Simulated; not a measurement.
# ThS: how much relativity matters

Aim: hold the cell of ThS and change the physics step by step: no relativity; spin-orbit coupling on; inner shells corrected to Dirac's equation.

Program: an electronic-structure code. Level of theory: DFT, at the level named in each step. These are calculated values, not measurements.

## (1) The structure to begin with

Symmetry: Fm-3m, No. 225, cubic system. The conventional cell has a = 5.682 Å, b = 5.682 Å, c = 5.682 Å, α = 90.00°, β = 90.00°, γ = 90.00°. Th (site symmetry m-3m) has 6 S at 2.84 Å as nearest neighbours. Around S (site symmetry m-3m) lie 6 Th at 2.84 Å.

As a file:

```cif
data_structure
_symmetry_space_group_name_H-M 'Fm-3m'
_symmetry_Int_Tables_number 225
_cell_length_a 5.6820
_cell_length_b 5.6820
_cell_length_c 5.6820
_cell_angle_alpha 90.000
_cell_angle_beta 90.000
_cell_angle_gamma 90.000
_cell_volume 183.44
loop_
_atom_site_label
_atom_site_type_symbol
_atom_site_symmetry_multiplicity
_atom_site_Wyckoff_symbol
_atom_site_fract_x
_atom_site_fract_y
_atom_site_fract_z
_atom_site_occupancy
Th1 Th 4 a 0.00000 0.00000 0.00000 1
S1 S 4 b 0.50000 0.00000 0.00000 1
```

The file gives the conventional cell by its symmetry; the runs use the cell typed in the input.

The cell comes from a crystallographic database entry that wasn't checked; take it as a given geometry, which may be far from equilibrium.

Atoms are numbered in the order of the input: Th1, S2.

## (2) No relativity, LAPW

Contents of input.yaml:

```yaml
crystal:
  lattice:
    - [0.0, 2.841, 2.841]
    - [2.841, 0.0, 2.841]
    - [2.841, 2.841, 0.0]
  atoms:
    - { symbol: Th, position: [0.0, 0.0, 0.0] }
    - { symbol: S, position: [0.5, 0.5, 0.5] }
kpoints:
  mp_grid: { grid: [7, 7, 7] }
  band_path:
    path:
      - [0.0, 0.0, 0.0]
      - [0.5, 0.0, 0.5]
      - [0.625, 0.25, 0.625]
      - [0.375, 0.375, 0.75]
      - [0.0, 0.0, 0.0]
      - [0.5, 0.5, 0.5]
      - [0.5, 0.25, 0.75]
      - [0.5, 0.0, 0.5]
    npoints: 5
scf:
  occupations: { method: fermi_dirac, width: 0.03 }
hamiltonian:
  xc: pbe
  pseudopotentials:
    kind: all_electron
    lapw: { basis_error: 0.001 }
    relativity: none
output:
  forces: true
  stress: true
  eigenvalues: true
```

On the command line:

```bash
$ dft run input.yaml --threads 1 --pin off --max-ram 2048MiB --backend cpu --events-out ev --progress --plain --runs-dir out
```

Log, cut to the lines that bear on the results:

```text
LAPW: plane waves up to 6.892 Å⁻¹, error target 1.0e-3 eV per atom; S in spheres of 1.296 Å, 14 of its electrons in bands, Dirac shells []; Th in spheres of 1.545 Å, 30 of its electrons in bands, Dirac shells []
[...]
Pseudopotentials: kind: all_electron
Pseudopotential: Th, LAPW, valence charge 30, Schrödinger's equation, point nucleus
Pseudopotential: S, LAPW, valence charge 14, Schrödinger's equation, point nucleus
Functional definition: PBE
[...]
Crystal: 2 atoms, lattice volume = 45.861 Å³
Basis set: ecut = 180.962848475953 eV, 259 PW (Γ), exchange–correlation at level 2
Bands: 27, of which v1, the nominal top of the filled ones, is band 22 counted from 1 (21 counted from 0)
Symmetry: 48 space group operations
Space group: Fm-3m (ITA 225), of the structure as read, at distance tolerance 3.6e-5 Å
k-points: 20 of 343
[...]
SCF iter   1: F=—  HF=-673817.449234 eV  |F-HF|=—  |Δ(HF+E_count)|=         —  Δρ=7.67e-2  dr2=4.94e0  ethr=1.12e-2  ⟨swp⟩=2.0  Hψ=3575  notcnv=0
[...]
the basis was enlarged: its passes take 676.5 KiB over the memory plan, 1 of 1 planned eigensolver slots
[...]
SCF iter  10: F=-673814.133363 eV  HF=-673814.133363 eV  |F-HF|=4.90e-8  |Δ(HF+E_count)|=   9.24e-8  Δρ=3.69e-6  dr2=1.22e-8  ethr=3.79e-10  ⟨swp⟩=2.5  Hψ=1691  notcnv=0
[...]
NSCF: frozen V_eff on 36 k-points
SCF converged after 10 iterations
Free energy (F): -673814.133363 eV
[...]
E sigma→0 (E₀):  -673814.128059 eV
Entropy (-TS):   -0.010608 eV (-5.304 meV/atom)
Fermi energy:    18.376833 eV
[...]
--- Forces (eV/Å), atoms counted from 1 ---
  atom   1  Th     0.00000000    -0.00000000     0.00000000
  atom   2  S     -0.00000000    -0.00000000    -0.00000000
[...]
--- Stress (GPa, compression-positive) ---
       11.833526       0.000000       0.000000
        0.000000      11.833526       0.000000
        0.000000       0.000000      11.833526
  P = ⅓ Tr σ = 11.8335 GPa (118.335 kbar)
--- Band table (eV; the first three rows and the last of 20) ---
[...]
```

It took 8.4 s on 1 thread of Intel Xeon Platinum 8259CL at 2.50GHz (Skylake/Cascade Lake), shared host; peak memory 0.31 GiB.

This run gives: pressure 11.83 GPa; no gap.

## (3) Spin-orbit coupling on, LAPW

input.yaml: that of step 2 with these lines changed.

```diff
@@ -25,6 +25,3 @@
   xc: pbe
-  pseudopotentials:
-    kind: all_electron
-    lapw: { basis_error: 0.001 }
-    relativity: none
+  pseudopotentials: { kind: all_electron, lapw: { basis_error: 0.001 } }
 output:
@@ -33 +30,4 @@
   eigenvalues: true
+magnetization:
+  noncollinear: true
+  spin_orbit: true
```

On the command line:

```bash
$ dft run input.yaml --threads 1 --pin off --max-ram 2048MiB --backend cpu --events-out ev --progress --plain --runs-dir out
```

Log:

```text
LAPW: plane waves up to 6.914 Å⁻¹, error target 1.0e-3 eV per atom; Dirac's equation on spinors; S in spheres of 1.291 Å, 14 of its electrons in bands; Th in spheres of 1.550 Å, 30 of its electrons in bands
Engine: dft
Pseudopotentials: kind: all_electron
Pseudopotential: Th, LAPW, valence charge 30, Dirac's equation, gaussian nucleus
Pseudopotential: S, LAPW, valence charge 14, Dirac's equation, gaussian nucleus
Functional definition: PBE
  parameter kappa = 0.804
  parameter beta = 0.06672455060314922
  exchange = pbe_x(kappa = kappa, mu = beta*pi^2/3)
  correlation = pbe_c(beta = beta)
non-collinear run that drives no moment, with spin-orbit: no starting moment large enough to seed its density (crystal.atoms[].spin), no starting occupations that ask for one, no magnetisation constraint and no magnetic field, so the semilocal B_xc is pinned to zero
Crystal: 2 atoms, lattice volume = 45.861 Å³
Basis set: ecut = 182.13703246651363 eV, 259 PW (Γ), exchange–correlation at level 2
Bands: 54, of which v1, the nominal top of the filled ones, is band 44 counted from 1 (43 counted from 0)
Symmetry: 48 space group operations + 48 with time reversal
Magnetic group: BNS 225.117 (UNI 1619), of the structure as read, at distance tolerance 3.6e-5 Å
k-points: 20 of 343
Non-local potential: Th, projectors of the file, none
Non-local potential: S, projectors of the file, none
Initial density: superposition of atomic densities (chi_scale 0.1, normalization cell, long waves kept (reshape's long-wave potential 0.00 eV rms))
Initial wavefunctions: plane waves of lowest kinetic energy (no species holds an atomic orbital)
Functional: x = pbe(κ = 0.804, μ = 0.2195149727645171), c = pbe(β = 0.06672455060314922)
iter 1 solved again at ethr=5.70e-4 eV; its pass at ethr=1.00e-1 eV (dr2=2.51e-1 eV) is discarded
SCF iter   1: F=—  HF=-732588.826625 eV  |F-HF|=—  |Δ(HF+E_count)|=         —  Δρ=1.72e-2  dr2=2.51e-1  dr2_m=0.00e0 (ungated)  ethr=5.70e-4  |M|=0.00e0 ∫|m|=0.00e0 μB  β_m=0.30  ⟨swp⟩=2.4  Hψ=7096  notcnv=0
preconditioner: auto → Kerker (q_TF=auto, 2.710 Å⁻¹)  [metal: Δε(μ)=0.046 eV  Ē_g=10.589 eV  σ=0.030 eV  W_gap=0.36  n_scr=14 (ndim 8)  ℏωp=20.5 eV  f_vac=0.000  D(μ)=1.70/eV (n_scr^D=14)]
spin=Noncollinear: Kerker preconditioning applied to the charge; magnetization (m_x, m_y, m_z) channels mix plain (no charge-response kernel on spin).
SCF iter   2: F=—  HF=-732588.780925 eV  |F-HF|=—  |Δ(HF+E_count)|=   4.57e-2  Δρ=1.45e-2  dr2=1.88e-1  dr2_m=0.00e0 (ungated)  ethr=5.70e-4  |M|=0.00e0 ∫|m|=0.00e0 μB  β_m=0.59  ⟨swp⟩=2.4  Hψ=3512  notcnv=0
preconditioner: auto → none  [insulator: Δε(μ)=0.072 eV  Ē_g=10.670 eV  σ=0.030 eV  W_gap=0.53  n_scr=14 (ndim 8)  ℏωp=20.5 eV  f_vac=0.000  D(μ)=1.54/eV (n_scr^D=14)  ε∞_Penn≈4.7]
iter 3 solved again at ethr=3.30e-5 eV; its pass at ethr=4.28e-4 eV (dr2=1.45e-2 eV) is discarded
SCF iter   3: F=—  HF=-732588.755283 eV  |F-HF|=—  |Δ(HF+E_count)|=   2.56e-2  Δρ=4.56e-3  dr2=1.45e-2  dr2_m=0.00e0 (ungated)  ethr=3.30e-5  |M|=0.00e0 ∫|m|=0.00e0 μB  β_m=0.50  ⟨swp⟩=2.0  Hψ=5925  notcnv=0
SCF iter   4: F=—  HF=-732588.736390 eV  |F-HF|=—  |Δ(HF+E_count)|=   1.89e-2  Δρ=2.00e-3  dr2=3.35e-3  dr2_m=0.00e0 (ungated)  ethr=3.30e-5  |M|=0.00e0 ∫|m|=0.00e0 μB  β_m=0.67  ⟨swp⟩=3.0  Hψ=3715  notcnv=0
SCF iter   5: F=—  HF=-732588.736984 eV  |F-HF|=—  |Δ(HF+E_count)|=         —  Δρ=1.06e-4  dr2=2.62e-6  dr2_m=0.00e0 (ungated)  ethr=7.61e-6  |M|=0.00e0 ∫|m|=0.00e0 μB  β_m=0.71  ⟨swp⟩=2.0  Hψ=3316  notcnv=0
the basis was enlarged: its passes take 1.7 MiB over the memory plan, 1 of 1 planned eigensolver slots
SCF iter   6: F=—  HF=-732588.736993 eV  |F-HF|=—  |Δ(HF+E_count)|=   8.68e-6  Δρ=2.59e-5  dr2=3.06e-7  dr2_m=0.00e0 (ungated)  ethr=5.96e-9  |M|=0.00e0 ∫|m|=0.00e0 μB  β_m=0.85  ⟨swp⟩=3.0  Hψ=3562  notcnv=0
SCF iter   7: F=-732588.736993 eV  HF=-732588.736993 eV  |F-HF|=1.86e-9  |Δ(HF+E_count)|=   2.91e-7  Δρ=2.03e-6  dr2=1.95e-9  dr2_m=0.00e0 (ungated)  ethr=6.95e-10  |M|=0.00e0 ∫|m|=0.00e0 μB  ⟨swp⟩=3.0  Hψ=3374  notcnv=0
SCF 1 converged in 7 iterations: F = -732588.736993 eV  dr2 = 1.95e-9
NSCF: frozen V_eff on 36 k-points
SCF converged after 7 iterations
Magnetization: |M| = 0.0000 μB,  M = (+0.0000, +0.0000, +0.0000) μB
Absolute magnetization: 0.0000 μB (∫|m|)
  site 0: m = (+0.0000, +0.0000, +0.0000) μB, |m| = 0.0000 μB  (R = 1.55 Å)
  site 1: m = (+0.0000, +0.0000, +0.0000) μB, |m| = 0.0000 μB  (R = 1.29 Å)
Free energy (F): -732588.736993 eV
Harris-Foulkes:  -732588.736993 eV  (|F-HF|=1.86e-9)
Internal energy: -732588.732902 eV  (E = F + TS)
E sigma→0 (E₀):  -732588.734948 eV
Entropy (-TS):   -0.004091 eV (-2.045 meV/atom)
Fermi energy:    19.400492 eV
--- Per-component energies (eV) ---
  E_band       = -3236.925207
  E_kinetic    = 883727.501428
  E_xc         = -13209.614572
  E_electrostatic = -1603106.619758  (all electrons and nuclei)
  E_smearing   = -0.004091  (= −TS)
  E_closure    = 0.000000  (closes the sum)
  E_atoms      = -732573.617514  (free atoms, spherical and without spin; not in F)
  Σ components = -732588.736993   (vs F -732588.736993, Δ=0.00e0)
  Basis errors (estimates in eV, not in F): energy 5.6e-4 per atom: plane waves 5.2e-4 (2.9e-4 summed), levels above the bands 1.7e-14, relativity 2.3e-7, radial functions 4.1e-5, core shells 3.1e-7; eigenvalues (radial functions only) 1.3e-6; not estimated: angular momenta, meshes, grids; target (lapw.basis_error) 1.0e-3; muffin-tin radii S 1.291 Å, Th 1.550 Å
--- Forces (eV/Å), atoms counted from 1 ---
  atom   1  Th    -0.00000000    -0.00000000     0.00000000
  atom   2  S     -0.00000000    -0.00000000     0.00000000
  max |Σ_I F_I| component: 9.24e-24 eV/Å
--- Stress (GPa, compression-positive) ---
        1.903747       0.000000       0.000000
        0.000000       1.903747      -0.000000
        0.000000      -0.000000       1.903747
  P = ⅓ Tr σ = 1.9037 GPa (19.037 kbar)
--- Band table (eV; the first three rows and the last of 20) ---
  k-point 0: bands = ["-255.5086", "-255.5086", "-198.5495", "-198.5495", "-187.7261", "-187.7261", "-152.1875", "-152.1875", "-152.1875", "-152.1875", "-133.3441", "-133.3441", "-132.0827", "-132.0827", "-132.0827", "-132.0827", "-68.5714", "-68.5714", "-68.5714", "-68.5714", "-61.7620", "-61.7620", "-61.7620", "-61.7620", "-61.7527", "-61.7527", "-20.3616", "-20.3616", "-3.9974", "-3.9974", "3.6608", "3.6608", "3.6608", "3.6608", "4.3710", "4.3710", "14.9155", "14.9155", "15.2529", "15.2529", "15.2529", "15.2529", "18.6524", "18.6524", "18.6524", "18.6524", "18.9300", "18.9300", "20.0398", "20.0398", "20.0398", "20.0398", "20.0668", "20.0668"]
  k-point 1: bands = ["-255.5086", "-255.5086", "-198.5495", "-198.5495", "-187.7261", "-187.7261", "-152.1875", "-152.1875", "-152.1875", "-152.1875", "-133.3441", "-133.3441", "-132.0827", "-132.0827", "-132.0827", "-132.0827", "-68.5714", "-68.5714", "-68.5714", "-68.5714", "-61.7620", "-61.7620", "-61.7620", "-61.7620", "-61.7527", "-61.7527", "-20.3492", "-20.3492", "-4.0468", "-4.0468", "2.9452", "2.9452", "3.6420", "3.6420", "5.2022", "5.2022", "14.3720", "14.3720", "14.7054", "14.7054", "14.8130", "14.8130", "18.5274", "18.5274", "18.9672", "18.9672", "19.1294", "19.1294", "20.4733", "20.4733", "20.5574", "20.5574", "20.7801", "20.7801"]
  k-point 2: bands = ["-255.5086", "-255.5086", "-198.5495", "-198.5495", "-187.7261", "-187.7261", "-152.1875", "-152.1875", "-152.1875", "-152.1875", "-133.3441", "-133.3441", "-132.0827", "-132.0827", "-132.0827", "-132.0827", "-68.5714", "-68.5714", "-68.5713", "-68.5713", "-61.7620", "-61.7620", "-61.7620", "-61.7620", "-61.7527", "-61.7527", "-20.3212", "-20.3212", "-4.1589", "-4.1589", "2.2308", "2.2308", "3.6006", "3.6006", "6.1995", "6.1995", "13.1940", "13.1940", "14.0333", "14.0333", "14.0794", "14.0794", "18.7702", "18.7702", "19.7056", "19.7056", "19.7977", "19.7977", "21.1059", "21.1059", "21.2088", "21.2088", "21.5703", "21.5703"]
  k-point 19: bands = ["-255.5086", "-255.5086", "-198.5495", "-198.5495", "-187.7261", "-187.7261", "-152.1875", "-152.1875", "-152.1875", "-152.1875", "-133.3441", "-133.3441", "-132.0827", "-132.0827", "-132.0827", "-132.0827", "-68.5713", "-68.5713", "-68.5713", "-68.5713", "-61.7620", "-61.7620", "-61.7620", "-61.7620", "-61.7526", "-61.7526", "-20.2759", "-20.2759", "-4.2901", "-4.2901", "2.3001", "2.3001", "2.8411", "2.8411", "5.6860", "5.6860", "13.4953", "13.4953", "14.5714", "14.5714", "15.4217", "15.4217", "18.5438", "18.5438", "19.4335", "19.4335", "20.8393", "20.8393", "21.2004", "21.2004", "21.3695", "21.3695", "21.5890", "21.5890"]
```

It took 47 s on 1 thread of Intel Xeon Platinum 8259CL at 2.50GHz (Skylake/Cascade Lake), shared host; peak memory 0.5 GiB.

Result: pressure 1.90 GPa; no gap.

Levels at the path's labelled points, in eV from the Fermi level:

| point | band 41 | band 42 | band 43 | band 44 | band 45 | band 46 | band 47 |
| --- | --- | --- | --- | --- | --- | --- | --- |
| Γ | -4.15 | -4.15 | -0.75 | -0.75 | -0.75 | -0.75 | -0.47 |
| X | -3.51 | -3.51 | -3.04 | -3.04 | 1.46 | 1.46 | 1.51 |
| U | -4.02 | -4.02 | -1.57 | -1.57 | 0.95 | 0.95 | 1.22 |
| K | -4.02 | -4.02 | -1.57 | -1.57 | 0.95 | 0.95 | 1.22 |
| Γ | -4.15 | -4.15 | -0.75 | -0.75 | -0.75 | -0.75 | -0.47 |
| L | -5.82 | -5.82 | 0.37 | 0.37 | 1.04 | 1.04 | 1.06 |
| W | -3.80 | -3.80 | -0.53 | -0.53 | -0.48 | -0.48 | 1.54 |
| X | -3.51 | -3.51 | -3.04 | -3.04 | 1.46 | 1.46 | 1.51 |

## (4) Spin-orbit coupling on, PAW

input.yaml: that of step 3 with these lines changed.

```diff
@@ -25,3 +25,3 @@
   xc: pbe
-  pseudopotentials: { kind: all_electron, lapw: { basis_error: 0.001 } }
+  pseudopotentials: { kind: paw_fr }
 output:
@@ -30,2 +30,3 @@
   eigenvalues: true
+  efg: { contact_densities: true }
 magnetization:
```

On the command line:

```bash
$ dft run input.yaml --threads 1 --pin off --max-ram 2048MiB --backend cpu --events-out ev --progress --plain --runs-dir out
```

Log, cut to the lines that bear on the results:

```text
[...]
Pseudopotentials: kind: paw_fr
Pseudopotential: Th, paw_fr, valence charge 12, recommended cutoff 420 eV (normal)#standard-fr
Pseudopotential: S, paw_fr, valence charge 6, recommended cutoff 420 eV (normal)#standard-fr
Functional definition: PBE
[...]
non-collinear run that drives no moment, with spin-orbit: no starting moment large enough to seed its density (crystal.atoms[].spin), no starting occupations that ask for one, no magnetisation constraint and no magnetic field, so the semilocal B_xc is pinned to zero
Crystal: 2 atoms, lattice volume = 45.861 Å³
Basis set: ecut = 420 eV, 893 PW (Γ), exchange–correlation on 54×54×54 points (8 copies of the dense FFT grid, shifted against one another)
Bands: 26, of which v1, the nominal top of the filled ones, is band 18 counted from 1 (17 counted from 0)
Symmetry: 48 space group operations + 48 with time reversal
[...]
Free energy (F): -14212.716068 eV
[...]
E sigma→0 (E₀):  -14212.714016 eV
Entropy (-TS):   -0.004103 eV (-2.051 meV/atom)
Fermi energy:    15.255594 eV
[...]
--- Forces (eV/Å), atoms counted from 1 ---
  atom   1  Th     0.00000000    -0.00000000     0.00000000
  atom   2  S      0.00000000    -0.00000000     0.00000000
[...]
--- Stress (GPa, compression-positive) ---
        1.845358      -0.000000       0.000000
       -0.000000       1.845358      -0.000000
        0.000000      -0.000000       1.845358
  P = ⅓ Tr σ = 1.8454 GPa (18.454 kbar)
--- PAW observables at the nuclei: V_zz in 10²¹ V/m², potentials from the cell's mean, atoms counted from 1 ---
  atom   1  Th V_zz =    -0.000000   η = 0.0000   by run symmetry: forbidden
            electrostatic potential = -20608.975412 V   contact ρ = 31615871.225284 e/Å³
  atom   2  S  V_zz =    +0.000000   η = 0.0000   by run symmetry: forbidden
            electrostatic potential = -1642.650468 V   contact ρ = 19766.594325 e/Å³
--- Band table (eV; the first three rows and the last of 20) ---
[... band rows left out ...]
[...]
```

It took 18 s on 1 thread of Intel Xeon Platinum 8259CL at 2.50GHz (Skylake/Cascade Lake), shared host; peak memory 0.76 GiB.

In short: pressure 1.85 GPa; no gap.

## (5) Inner shells corrected to Dirac's equation, LAPW

Contents of input.yaml:

```yaml
crystal:
  lattice:
    - [0.0, 2.841, 2.841]
    - [2.841, 0.0, 2.841]
    - [2.841, 2.841, 0.0]
  atoms:
    - { symbol: Th, position: [0.0, 0.0, 0.0] }
    - { symbol: S, position: [0.5, 0.5, 0.5] }
kpoints:
  mp_grid: { grid: [7, 7, 7] }
scf:
  occupations: { method: fermi_dirac, width: 0.03 }
hamiltonian:
  xc: pbe
  pseudopotentials:
    kind: all_electron
    lapw: { basis_error: 0.001 }
    dirac_shells: { Th: ["4p", "4d"] }
output:
  forces: true
  stress: true
  eigenvalues: true
```

On the command line:

```bash
$ dft run input.yaml --threads 1 --pin off --max-ram 2048MiB --backend cpu --events-out ev --progress --plain --runs-dir out
```

Log, cut to the lines that bear on the results:

```text
LAPW: plane waves up to 6.904 Å⁻¹, error target 1.0e-3 eV per atom; small_component_spin mean_spin; S in spheres of 1.293 Å, 14 of its electrons in bands, Dirac shells []; Th in spheres of 1.548 Å, 30 of its electrons in bands, Dirac shells [2p, 3p, 4p, 3d, 4d]
[...]
Pseudopotentials: kind: all_electron
Pseudopotential: Th, LAPW, valence charge 30, Koelling and Harmon's equation with Dirac's for 2p 3p 4p 3d 4d, gaussian nucleus
Pseudopotential: S, LAPW, valence charge 14, Koelling and Harmon's equation, gaussian nucleus
Functional definition: PBE
[...]
Crystal: 2 atoms, lattice volume = 45.861 Å³
Basis set: ecut = 181.62922571378212 eV, 259 PW (Γ), exchange–correlation at level 2
Bands: 27, of which v1, the nominal top of the filled ones, is band 22 counted from 1 (21 counted from 0)
Symmetry: 48 space group operations
[...]
SCF iter   1: F=—  HF=-732556.676793 eV  |F-HF|=—  |Δ(HF+E_count)|=         —  Δρ=1.73e-2  dr2=2.48e-1  ethr=5.64e-4  ⟨swp⟩=2.5  Hψ=3598  notcnv=0
[...]
the basis was enlarged: its passes take 43.5 KiB over the memory plan, 1 of 1 planned eigensolver slots
[...]
SCF iter   7: F=-732556.577675 eV  HF=-732556.577675 eV  |F-HF|=1.08e-8  |Δ(HF+E_count)|=   5.06e-7  Δρ=3.86e-6  dr2=4.64e-9  ethr=4.89e-10  ⟨swp⟩=3.0  Hψ=1746  notcnv=0
[...]
SCF converged after 7 iterations
Free energy (F): -732556.577675 eV
[...]
E sigma→0 (E₀):  -732556.575241 eV
Entropy (-TS):   -0.004869 eV (-2.434 meV/atom)
Fermi energy:    19.386140 eV
[...]
--- Forces (eV/Å), atoms counted from 1 ---
  atom   1  Th     0.00000000    -0.00000000    -0.00000000
  atom   2  S     -0.00000000     0.00000000     0.00000000
[...]
--- Stress (GPa, compression-positive) ---
        2.155943       0.000000      -0.000000
        0.000000       2.155943      -0.000000
       -0.000000      -0.000000       2.155943
  P = ⅓ Tr σ = 2.1559 GPa (21.559 kbar)
--- Band table (eV; the first three rows and the last of 20) ---
[...]
```

Wall time 5.4 s (1 thread of Intel Xeon Platinum 8259CL at 2.50GHz (Skylake/Cascade Lake), shared host); peak memory 0.28 GiB.

This run gives: pressure 2.16 GPa; no gap.

## (6) Comparison

| run | pressure (GPa) | SCF cycles, all passes |
| --- | --- | --- |
| no relativity, LAPW | 11.83 | 10 |
| spin-orbit coupling on, LAPW | 1.90 | 7 |
| spin-orbit coupling on, PAW | 1.85 | 7 |
| inner shells corrected to Dirac's equation, LAPW | 2.16 | 7 |

## (7) Outcome

| quantity | value |
| --- | --- |
| pressure, no relativity, LAPW | 11.83 GPa |
| pressure, spin-orbit coupling on, LAPW | 1.90 GPa |
| pressure, inner shells corrected to Dirac's equation, LAPW | 2.16 GPa |

**Reading.** Going from no relativity to the scalar-relativistic run with inner shells corrected to Dirac's equation moves the pressure by -9.68 GPa; the heaviest element has Z = 90. From that run, spin-orbit coupling moves the pressure by -0.25 GPa. With spin-orbit coupling: in pressure, PAW differs from LAPW by -0.06 GPa.
